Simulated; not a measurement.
# AgB4Au: what a guessed cell relaxes into, part 2 of 2

The task: take a trial cell of AgB4Au to zero force and stress.

DFT PBE, scalar-relativistic, plane waves, PAW. The steps go on from the part before.

**4. Relaxation on the finer mesh**

The end of the coarse run is made exact in the group found at a tolerance of 0.06 Å and reduced to its primitive cell.

input.yaml reads:

```yaml
crystal:
  lattice:
    - [3.0236604277, 0.0, 0.0]
    - [-1.5118302139, 2.6185667428, 0.0]
    - [0.0, 0.0, 8.2335228499]
  atoms:
    - { symbol: Ag, position: [0.0, 0.0, 0.0] }
    - { symbol: B, position: [0.3333333333, 0.6666666667, 0.7488461219] }
    - { symbol: B, position: [0.3333333333, 0.6666666667, 0.2511538781] }
    - { symbol: B, position: [0.6666666667, 0.3333333333, 0.7488461219] }
    - { symbol: B, position: [0.6666666667, 0.3333333333, 0.2511538781] }
    - { symbol: Au, position: [0.0, 0.0, 0.5] }
basis:
  ecutwfc: 420
kpoints:
  mp_grid: { grid: [15, 15, 6] }
hamiltonian:
  xc: pbe
scf:
  occupations: { method: gaussian, width: 0.1 }
output:
  forces: true
  stress: true
  eigenvalues: true
relax:
  adjacent_minimum: "off"
  f_tol: 0.01
  max_steps: 80
  cell: { stress_tol: 0.05 }
```

Started as:

```console
dft run input.yaml --threads 1 --pin off --max-ram 2048MiB --backend cpu --events-out ev --progress --plain --runs-dir out
```

What it wrote:

```text
Warning: RAYON_NUM_THREADS=1 ignored (pool sized by the plan → 1); use --threads N
Engine: dft, aarch64-unknown-linux-gnu
Pseudopotentials: kind: paw
Pseudopotential: Ag, paw, valence charge 19, recommended cutoff 420 eV (normal), Ag.paw
Pseudopotential: B, paw, valence charge 3, recommended cutoff 420 eV (normal), B.paw
Pseudopotential: Au, paw, valence charge 19, recommended cutoff 420 eV (normal), Au.paw
Functional definition: PBE
  parameter kappa = 0.804
  parameter beta = 0.06672455060314922
  exchange = pbe_x(kappa = kappa, mu = beta*pi^2/3)
  correlation = pbe_c(beta = beta)
Crystal: 6 atoms, lattice volume = 65.190 Å³
Basis set: ecut = 420 eV, 1251 PW (Γ), exchange–correlation on 48×48×120 points (8 copies of the dense FFT grid, shifted against one another)
Bands: 31, of which v1, the nominal top of the filled ones, is band 25 counted from 1 (24 counted from 0)
Symmetry: 24 space group operations
Space group: P6/mmm (ITA 191), of the structure as read, at distance tolerance 4.0e-5 Å
k-points: 108 of 1350
Non-local potential: Ag, projectors of the file, l = 0: 3, l = 1: 2, l = 2: 2, l = 3: 1
Non-local potential: B, projectors of the file, l = 0: 2, l = 1: 2, l = 2: 1
Non-local potential: Au, projectors of the file, l = 0: 3, l = 1: 2, l = 2: 2, l = 3: 1
PAW form: soft (Blöchl's): semilocal exchange-correlation on the pseudo side does not see the compensation charge
PAW one-centre angular grid: Ag, 590 points (default); XC on 64 Gauss nodes
PAW one-centre angular grid: B, 110 points (default); XC on 64 Gauss nodes
PAW one-centre angular grid: Au, 590 points (default); XC on 64 Gauss nodes
Initial density: superposition of atomic densities (neutral atoms: chi_scale 0, normalization atom), corrected by the library's trained network
Initial wavefunctions: pseudopotential atomic-orbital guess
Functional: x = pbe(κ = 0.804, μ = 0.2195149727645171), c = pbe(β = 0.06672455060314922)
SCF iter   1: F=—  HF=-21359.973349 eV  |F-HF|=—  |Δ(HF+E_count)|=         —  Δρ=7.19e-3  dr2=6.18e-2  ethr=1.77e-3  ⟨swp⟩=5.6  Hψ=12048  notcnv=0  defer=21
preconditioner: auto → Kerker (q_TF=auto, 2.610 Å⁻¹)  [metal: Δε(μ)=0.005 eV  Ē_g=9.110 eV  σ=0.100 eV  W_gap=0.03  n_scr=24 (ndim 8)  ℏωp=26.8 eV  f_vac=0.000  D(μ)=2.60/eV (n_scr^D=24)]
SCF iter   2: F=—  HF=-21359.966561 eV  |F-HF|=—  |Δ(HF+E_count)|=   6.79e-3  Δρ=4.06e-3  dr2=2.40e-2  ethr=1.24e-4  ⟨swp⟩=1.0  Hψ=4212  notcnv=0  defer=21
SCF iter   3: F=—  HF=-21359.961524 eV  |F-HF|=—  |Δ(HF+E_count)|=   5.04e-3  Δρ=8.11e-4  dr2=9.88e-4  ethr=4.80e-5  ⟨swp⟩=2.0  Hψ=3896  notcnv=0  defer=21
SCF iter   4: F=—  HF=-21359.961359 eV  |F-HF|=—  |Δ(HF+E_count)|=   1.65e-4  Δρ=3.30e-4  dr2=9.39e-5  ethr=1.98e-6  ⟨swp⟩=2.1  Hψ=4329  notcnv=0  defer=21
SCF iter   5: F=—  HF=-21359.961345 eV  |F-HF|=—  |Δ(HF+E_count)|=   1.39e-5  Δρ=8.26e-5  dr2=1.86e-5  ethr=1.88e-7  ⟨swp⟩=2.5  Hψ=4848  notcnv=0  defer=21
SCF iter   6: F=—  HF=-21359.961343 eV  |F-HF|=—  |Δ(HF+E_count)|=   2.22e-6  Δρ=2.68e-5  dr2=2.79e-6  ethr=3.72e-8  ⟨swp⟩=1.1  Hψ=3194  notcnv=0  defer=21
SCF iter   7: F=—  HF=-21359.961343 eV  |F-HF|=—  |Δ(HF+E_count)|=   3.73e-7  Δρ=9.19e-6  dr2=2.62e-7  ethr=5.59e-9  ⟨swp⟩=1.5  Hψ=3270  notcnv=0  defer=21
SCF iter   8: F=-21359.961343 eV  HF=-21359.961343 eV  |F-HF|=3.74e-9  |Δ(HF+E_count)|=   2.77e-8  Δρ=2.82e-6  dr2=7.10e-9  ethr=2.00e-10  ⟨swp⟩=8.4  Hψ=12448  notcnv=0
SCF 1 converged in 8 iterations: F = -21359.961343 eV  dr2 = 7.10e-9
relax step   1: F+E_penalty+E_count = -21359.96134284 eV  Δ(F+E_penalty+E_count) = +0.000e0 eV  max|allowed force component| = 3.036e-2 eV/Å  Δτ_max = 0.0000 Å  P = -0.275 GPa  Ω = 65.190 Å³  (8 SCF iters, dr2 threshold 1.00e-7 eV, accepted)
Crystal: 6 atoms, lattice volume = 65.054 Å³
Initial density: handed on by an earlier stage of this run
Initial wavefunctions: those handed on with the density
iter 1 solved again at ethr=1.27e-5 eV; its pass at ethr=3.10e-3 eV (dr2=6.35e-3 eV) is discarded
SCF iter   1: F=—  HF=-21359.963527 eV  |F-HF|=—  |Δ(HF+E_count)|=         —  Δρ=2.02e-3  dr2=6.43e-3  ethr=1.27e-5  ⟨swp⟩=1.2  Hψ=12562  notcnv=0
preconditioner: auto → Kerker (q_TF=auto, 2.611 Å⁻¹)  [metal: Δε(μ)=0.009 eV  Ē_g=9.075 eV  σ=0.100 eV  W_gap=0.05  n_scr=24 (ndim 8)  ℏωp=26.8 eV  f_vac=0.000  D(μ)=2.86/eV (n_scr^D=24)]
SCF iter   2: F=—  HF=-21359.962831 eV  |F-HF|=—  |Δ(HF+E_count)|=   6.96e-4  Δρ=1.19e-3  dr2=2.94e-3  ethr=1.27e-5  ⟨swp⟩=1.0  Hψ=3348  notcnv=0
SCF iter   3: F=—  HF=-21359.962320 eV  |F-HF|=—  |Δ(HF+E_count)|=   5.10e-4  Δρ=1.96e-4  dr2=1.22e-4  ethr=5.89e-6  ⟨swp⟩=1.8  Hψ=3569  notcnv=0
SCF iter   4: F=—  HF=-21359.962301 eV  |F-HF|=—  |Δ(HF+E_count)|=   1.89e-5  Δρ=9.70e-5  dr2=3.03e-5  ethr=2.44e-7  ⟨swp⟩=1.1  Hψ=3354  notcnv=0
SCF iter   5: F=—  HF=-21359.962297 eV  |F-HF|=—  |Δ(HF+E_count)|=   4.30e-6  Δρ=2.58e-5  dr2=8.57e-7  ethr=6.05e-8  ⟨swp⟩=1.3  Hψ=3379  notcnv=0
SCF iter   6: F=-21359.962297 eV  HF=-21359.962297 eV  |F-HF|=6.30e-8  |Δ(HF+E_count)|=   9.37e-8  Δρ=8.22e-6  dr2=8.80e-8  ethr=5.06e-10  ⟨swp⟩=5.2  Hψ=12848  notcnv=0
SCF 2 converged in 6 iterations: F = -21359.962297 eV  dr2 = 8.80e-8
relax step   2: F+E_penalty+E_count = -21359.96229699 eV  Δ(F+E_penalty+E_count) = -9.541e-4 eV  max|allowed force component| = 2.645e-3 eV/Å  Δτ_max = 0.0104 Å  P = -0.026 GPa  Ω = 65.054 Å³  energy of the carried Pulay correction = +1.591e-4 eV  (6 SCF iters, dr2 threshold 2.53e-7 eV, accepted)
Crystal: 6 atoms, lattice volume = 65.074 Å³
iter 1 solved again at ethr=1.22e-7 eV; its pass at ethr=3.10e-3 eV (dr2=6.11e-5 eV) is discarded
SCF iter   1: F=—  HF=-21359.962317 eV  |F-HF|=—  |Δ(HF+E_count)|=         —  Δρ=2.77e-4  dr2=6.29e-5  ethr=1.22e-7  ⟨swp⟩=2.0  Hψ=14764  notcnv=0
preconditioner: auto → Kerker (q_TF=auto, 2.611 Å⁻¹)  [metal: Δε(μ)=0.002 eV  Ē_g=9.080 eV  σ=0.100 eV  W_gap=0.01  n_scr=24 (ndim 8)  ℏωp=26.8 eV  f_vac=0.000  D(μ)=2.87/eV (n_scr^D=24)]
SCF iter   2: F=—  HF=-21359.962330 eV  |F-HF|=—  |Δ(HF+E_count)|=   1.32e-5  Δρ=1.58e-4  dr2=2.25e-5  ethr=1.22e-7  ⟨swp⟩=1.0  Hψ=3348  notcnv=0
SCF iter   3: F=—  HF=-21359.962311 eV  |F-HF|=—  |Δ(HF+E_count)|=   1.96e-5  Δρ=2.30e-5  dr2=8.16e-7  ethr=4.49e-8  ⟨swp⟩=2.1  Hψ=4083  notcnv=0
SCF iter   4: F=—  HF=-21359.962311 eV  |F-HF|=—  |Δ(HF+E_count)|=   2.25e-7  Δρ=9.97e-6  dr2=1.62e-7  ethr=1.63e-9  ⟨swp⟩=2.1  Hψ=4302  notcnv=0
iter 5 did not close the SCF: its close was put off for the readings that it lacked (scf_convergence_deferred on its scf_iter line)
SCF iter   5: F=-21359.962311 eV  HF=-21359.962311 eV  |F-HF|=1.41e-8  |Δ(HF+E_count)|=   2.14e-8  Δρ=3.32e-6  dr2=1.67e-8  ethr=3.23e-10  ⟨swp⟩=1.6  Hψ=3780  notcnv=0
SCF iter   6: F=-21359.962311 eV  HF=-21359.962311 eV  |F-HF|=4.07e-9  |Δ(HF+E_count)|=   3.12e-9  Δρ=1.37e-6  dr2=4.47e-9  ethr=3.35e-11  ⟨swp⟩=2.5  Hψ=11798  notcnv=0
SCF 3 converged in 6 iterations: F = -21359.962311 eV  dr2 = 4.47e-9
relax step   3: F+E_penalty+E_count = -21359.96231054 eV  Δ(F+E_penalty+E_count) = -1.356e-5 eV  max|allowed force component| = 4.410e-4 eV/Å  Δτ_max = 0.0014 Å  P = -0.033 GPa  Ω = 65.074 Å³  energy of the carried Pulay correction = +1.349e-4 eV  (6 SCF iters, dr2 threshold 2.44e-8 eV, accepted)
Initial wavefunctions: pseudopotential atomic-orbital guess (no wavefunctions were taken with the density)
iter 1 solved again at ethr=1.45e-8 eV; its pass at ethr=3.10e-3 eV (dr2=7.26e-6 eV) is discarded
SCF iter   1: F=—  HF=-21359.962153 eV  |F-HF|=—  |Δ(HF+E_count)|=         —  Δρ=6.60e-6  dr2=9.28e-9  ethr=1.45e-8  ⟨swp⟩=3.7  Hψ=20958  notcnv=0
preconditioner: auto → Kerker (q_TF=auto, 2.611 Å⁻¹)  [metal: Δε(μ)=0.002 eV  Ē_g=9.079 eV  σ=0.100 eV  W_gap=0.01  n_scr=24 (ndim 8)  ℏωp=26.8 eV  f_vac=0.000  D(μ)=2.87/eV (n_scr^D=24)]
SCF iter   2: F=—  HF=-21359.962162 eV  |F-HF|=—  |Δ(HF+E_count)|=   9.05e-6  Δρ=3.31e-6  dr2=2.81e-9  ethr=1.86e-11  ⟨swp⟩=2.2  Hψ=6032  notcnv=0
SCF iter   3: F=—  HF=-21359.962162 eV  |F-HF|=—  |Δ(HF+E_count)|=   2.46e-9  Δρ=7.66e-7  dr2=8.10e-10  ethr=5.62e-12  ⟨swp⟩=1.9  Hψ=5382  notcnv=0
SCF iter   4: F=—  HF=-21359.962162 eV  |F-HF|=—  |Δ(HF+E_count)|=  3.27e-11  Δρ=2.20e-7  dr2=1.61e-10  ethr=1.62e-12  ⟨swp⟩=1.0  Hψ=3349  notcnv=0
iter 5 did not close the SCF: its close was put off for the readings that it lacked (scf_convergence_deferred on its scf_iter line)
SCF iter   5: F=-21359.962162 eV  HF=-21359.962162 eV  |F-HF|=7.28e-12  |Δ(HF+E_count)|=  1.82e-11  Δρ=4.86e-8  dr2=4.69e-12  ethr=1.00e-12  ⟨swp⟩=1.0  Hψ=3348  notcnv=0
SCF iter   6: F=-21359.962162 eV  HF=-21359.962162 eV  |F-HF|=0.00e0  |Δ(HF+E_count)|=  3.64e-12  Δρ=1.56e-8  dr2=2.32e-13  ethr=1.00e-12  ⟨swp⟩=2.5  Hψ=9368  notcnv=0
SCF 4 converged in 6 iterations: F = -21359.962162 eV  dr2 = 2.32e-13
relax step   4: F+E_penalty+E_count = -21359.96216222 eV  Δ(F+E_penalty+E_count) = +1.483e-4 eV  max|allowed force component| = 4.373e-4 eV/Å  Δτ_max = 0.0000 Å  P = -0.035 GPa  Ω = 65.074 Å³  stress off target by 4.00e-2 GPa  SCF on the basis re-selected at this cell (its energy is not comparable with the rows above)  (6 SCF iters)
basis re-selected at this cell: Δ(F+E_penalty+E_count) = +1.483e-4 eV, ΔP = -0.002 GPa vs the last step (what re-selecting the basis moved, of the pressure what is left beyond the Pulay correction that the steps carried, after the strain that the cell walked since its last selection, with what the two solves' SCF thresholds leave and, on support functions, any second-order correction that the steps lacked; it is no measure of the basis error at this ecutwfc). This SCF's stress stands 4.00e-2 GPa from its target on what of the cell is left free (relax.cell.stress_tol is 5.00e-2 GPa) and its largest allowed force component is 4.37e-4 eV/Å (relax.f_tol is 1.00e-2 eV/Å): within both
SCF converged after 6 iterations
Free energy (F): -21359.962162 eV
Harris-Foulkes:  -21359.962162 eV  (|F-HF|=0.00e0)
Internal energy: -21359.947805 eV  (E = F + TS)
E sigma→0 (E₀):  -21359.954984 eV
Entropy (-TS):   -0.014357 eV (-2.393 meV/atom)
Fermi energy:    13.958748 eV
--- Per-component energies (eV) ---
  E_band       = -530.822474
  E_kinetic    = 1316.093435
  E_local      = -5099.108027  (includes V_loc(G=0)·N_el)
  E_nonlocal   = 205.735376
  E_hartree    = 2244.344915
  E_xc         = -537.677937
  E_vxc        = -657.792489  (∫ρ·V_xc dr)
  E_paw        = -13923.814703  (= ΣΔE_a)
  E_vpaw       = -784.442331  (= ΣTr[D̂ρ^β])
  E_aug_tail   = 0.001742  (compensation charges beyond the density's cutoff)
  E_ewald      = -5565.522605
  E_smearing   = -0.014357  (= −TS)
  E_closure    = 0.000000  (closes the sum)
  Σ components = -21359.962162   (vs F -21359.962162, Δ=0.00e0)
--- Forces (eV/Å), atoms counted from 1 ---
  atom   1  Ag     0.00000000    -0.00000000     0.00000000
  atom   2  B      0.00000000    -0.00000000    -0.00043729
  atom   3  B     -0.00000000     0.00000000     0.00043729
  atom   4  B      0.00000000    -0.00000000    -0.00043729
  atom   5  B      0.00000000    -0.00000000     0.00043729
  atom   6  Au    -0.00000000     0.00000000     0.00000000
  max |Σ_I F_I| component: 6.94e-17 eV/Å
--- Stress (GPa, compression-positive) ---
       -0.040040      -0.000000       0.000000
       -0.000000      -0.040040       0.000000
        0.000000       0.000000      -0.023831
  P = ⅓ Tr σ = -0.0346 GPa (-0.346 kbar)
--- Band table (eV; the first three rows and the last of 108) ---
  k-point 0: bands = ["-91.6370", "-78.0295", "-43.1090", "-43.0513", "-43.0513", "-41.5041", "-41.5041", "-41.4794", "1.5885", "2.6849", "5.6913", "8.0213", "9.1013", "9.2068", "9.2068", "9.3777", "9.3777", "9.9505", "10.0397", "10.0397", "10.4822", "10.4822", "14.6574", "14.8178", "14.8178", "15.1662", "15.1662", "20.7552", "21.3720", "21.3720", "22.6556"]
  k-point 1: bands = ["-91.6370", "-78.0295", "-43.1090", "-43.0513", "-43.0513", "-41.5040", "-41.5040", "-41.4794", "1.6346", "2.5841", "5.8620", "7.9324", "9.1130", "9.2122", "9.2122", "9.3717", "9.3717", "9.7855", "10.0426", "10.0426", "10.4786", "10.4786", "14.8400", "14.8400", "15.0234", "15.1439", "15.1439", "19.9916", "21.4432", "21.4432", "22.5549"]
  k-point 2: bands = ["-91.6370", "-78.0295", "-43.1090", "-43.0513", "-43.0513", "-41.5041", "-41.5041", "-41.4794", "1.7605", "2.3595", "6.2689", "7.6649", "9.1564", "9.2242", "9.2242", "9.3584", "9.3584", "9.4815", "10.0485", "10.0485", "10.4713", "10.4713", "14.8989", "14.8989", "15.0844", "15.0844", "15.9507", "18.6216", "21.6415", "21.6415", "22.2992"]
  k-point 107: bands = ["-91.6327", "-78.0229", "-43.1200", "-43.1200", "-43.0962", "-41.5562", "-41.5562", "-41.4694", "6.5188", "6.5188", "6.6387", "6.6387", "7.7767", "8.0551", "8.8945", "8.8945", "8.9324", "8.9324", "10.8521", "10.8521", "10.8781", "10.8781", "10.8828", "11.4308", "16.0777", "16.0777", "16.1717", "16.1717", "16.6034", "18.4568", "22.6495"]
--- Relaxed structure (3 steps of the walk, 3 accepted, 1 SCFs on fresh bases) ---
  F+E_penalty+E_count = -21359.96216222 eV   max|allowed force component| = 4.373e-4 eV/Å   (the final SCF, on the basis selected at the relaxed cell)
  cell:  # Å, volume = 65.0745 Å³
    - [3.021303065659392, 2.884501577930457e-11, 0.0]
    - [-1.5106515328546766, 2.6165252073784147, 0.0]
    - [0.0, 0.0, 8.231735416382811]
  atoms:
    - { symbol: Ag, position: [1.7424100391608445e-35, 4.303127906514963e-35, 0.0] }
    - { symbol: B, position: [0.3333333333333333, 0.6666666666666666, 0.7502790313014716] }
    - { symbol: B, position: [0.3333333333333333, 0.6666666666666666, 0.24972096869852833] }
    - { symbol: B, position: [0.6666666666666666, 0.3333333333333333, 0.7502790313014716] }
    - { symbol: B, position: [0.6666666666666666, 0.3333333333333333, 0.24972096869852833] }
    - { symbol: Au, position: [1.4194072890573165e-34, 1.2768925382198757e-37, 0.5] }
```

Wall time 42 s (1 thread of Arm Neoverse V2, shared host); peak memory 0.47 GiB.

Relaxation path:

| step | E - E(step 1) (eV/cell) | largest force component (eV/Å) | pressure (GPa) | volume (Å³) |
| --- | --- | --- | --- | --- |
| 1 | 0.0000 | 0.0304 | -0.27 | 65.19 |
| 2 | -0.0010 | 0.0026 | -0.03 | 65.05 |
| 3 | -0.0010 | 0.0004 | -0.03 | 65.07 |
| 4 | -0.0008 | 0.0004 | -0.03 | 65.07 |

Step 1 is the start. Step 4 repeats the geometry before it on a plane-wave basis chosen anew for that cell, so its energy need not be comparable with the rows above.

|  | before | after | change |
| --- | --- | --- | --- |
| a (Å) | 3.024 | 3.021 | -0.1 % |
| b (Å) | 3.024 | 3.021 | -0.1 % |
| c (Å) | 8.234 | 8.232 | 0.0 % |
| volume (Å³/atom) | 10.87 | 10.85 | -0.2 % |
| shortest distance (Å) | 1.746 | 1.744 | -0.1 % |
| space group (0.01 Å) | P6/mmm | P6/mmm | same |

Forces and stress were held to the start's 24 operations: a distortion of lower symmetry was not tested.

**5. Changing settings: pseudopotentials.kind nc, pseudopotentials.accuracy standard, n_extra_bands 4**

input.yaml reads:

```yaml
crystal:
  lattice:
    - [3.0213030657, 0.0, 0.0]
    - [-1.5106515329, 2.6165252074, 0.0]
    - [0.0, 0.0, 8.2317354164]
  atoms:
    - { symbol: Ag, position: [0.0, 0.0, 0.0] }
    - { symbol: B, position: [0.3333333333, 0.6666666667, 0.7502790313] }
    - { symbol: B, position: [0.3333333333, 0.6666666667, 0.2497209687] }
    - { symbol: B, position: [0.6666666667, 0.3333333333, 0.7502790313] }
    - { symbol: B, position: [0.6666666667, 0.3333333333, 0.2497209687] }
    - { symbol: Au, position: [0.0, 0.0, 0.5] }
basis:
  ecutwfc: 420
kpoints:
  mp_grid: { grid: [15, 15, 6] }
hamiltonian:
  xc: pbe
  pseudopotentials: { kind: nc, accuracy: standard }
scf:
  occupations: { method: gaussian, width: 0.1 }
  n_extra_bands: 4
output:
  forces: true
  eigenvalues: true
  stress: true
```

Started as:

```console
dft run input.yaml --threads 1 --pin off --max-ram 2048MiB --backend cpu --events-out ev --progress --plain --runs-dir out
```

What it wrote, cut to the lines that bear on the results:

```text
Warning: basis.ecutwfc = 420 eV is below the records' recommended 1115.666836 eV, and the density's cutoff is lower with it unless basis.ecutrho_ratio is high enough to keep the records' density cutoff: compare with a run at a higher cutoff
Warning: RAYON_NUM_THREADS=1 ignored (pool sized by the plan → 1); use --threads N
scf.n_extra_bands = 4 over 25 filled bands (N_el = 50.0): the run solves 29 bands
[...]
Pseudopotentials: kind: nc
Pseudopotential: Ag, nc, valence charge 19, recommended cutoff 1115.666836 eV (normal), Ag.nc.paw (PseudoDojo's, or run here from an input of PseudoDojo's; its table is named by hamiltonian.pseudopotentials.accuracy)
Pseudopotential: B, nc, valence charge 3, recommended cutoff 1034.032677 eV (normal), B.nc.paw (PseudoDojo's, or run here from an input of PseudoDojo's; its table is named by hamiltonian.pseudopotentials.accuracy)
[...]
k-points: 108 of 1350
[...]
SCF iter   1: F=—  HF=-8562.488648 eV  |F-HF|=—  |Δ(HF+E_count)|=         —  Δρ=4.39e-1  dr2=4.77e2  ethr=3.10e-3  ⟨swp⟩=9.3  Hψ=17536  notcnv=0
[...]
SCF iter  12: F=-8527.690022 eV  HF=-8527.690022 eV  |F-HF|=7.37e-8  |Δ(HF+E_count)|=   1.20e-7  Δρ=7.38e-6  dr2=7.82e-8  ethr=2.00e-10  ⟨swp⟩=14.0  Hψ=22584  notcnv=0
[...]
SCF converged after 12 iterations
Free energy (F): -8527.690022 eV
[...]
E sigma→0 (E₀):  -8527.683089 eV
Entropy (-TS):   -0.013866 eV (-2.311 meV/atom)
Fermi energy:    14.234781 eV
[...]
--- Forces (eV/Å), atoms counted from 1 ---
  atom   1  Ag    -0.00000000    -0.00000000     0.00000000
  atom   2  B      0.00000000    -0.00000000     0.12241325
  atom   3  B     -0.00000000    -0.00000000    -0.12241325
  atom   4  B     -0.00000000     0.00000000     0.12241325
  atom   5  B      0.00000000     0.00000000    -0.12241325
  atom   6  Au     0.00000000     0.00000000     0.00000000
[...]
--- Stress (GPa, compression-positive) ---
       -1.794743       0.000000      -0.000000
       -0.000000      -1.794743       0.000000
       -0.000000       0.000000      -1.921856
  P = ⅓ Tr σ = -1.8371 GPa (-18.371 kbar)
--- Band table (eV; the first three rows and the last of 108) ---
[...]
```

It took 14 s on 1 thread of Arm Neoverse V2, shared host; peak memory 0.36 GiB.

| run | ending | energy change | pressure (GPa) | gap (eV) | force (eV/Å) | cycles | time |
| --- | --- | --- | --- | --- | --- | --- | --- |
| step 4 | converged | - | 0.0 | 0.00 | 0.00 | - | 42 s |
| variant | converged | not comparable | -1.8 | 0.00 | 0.12 | 12 | 14 s |

Total energies don't compare across a change of potentials; the pressure goes from 0.0 to -1.8 GPa and the largest force goes from 0.00 to 0.12 eV/Å. The cutoff is far under what these potentials recommend, so these values carry a basis error that can be large.

**6. What came out**

What follows sums up all 2 parts. Changes of volume or cell count from the first structure of part 1.

```
                              quantity                                                                       value
symmetry at the end (tolerance 0.05 Å)                                                space group P6/mmm (No. 191)
                     conventional cell  a = 3.021 Å, b = 3.021 Å, c = 8.232 Å, α = 90.00°, β = 90.00°, γ = 120.00°
                                volume                                                               10.85 Å³/atom
              energy over the elements                                                               +0.60 eV/atom
                       gap on the mesh                                                                none (metal)
```

**Reading.** The space group P6/mmm (No. 191) is kept, and the volume per atom grows by 9.9 % from the first guess. The formation energy is positive, so the separate elements lie lower. No finished test with a distortion of lower symmetry is shown, so the end may be a saddle point. The runs treat Au without spin-orbit coupling.
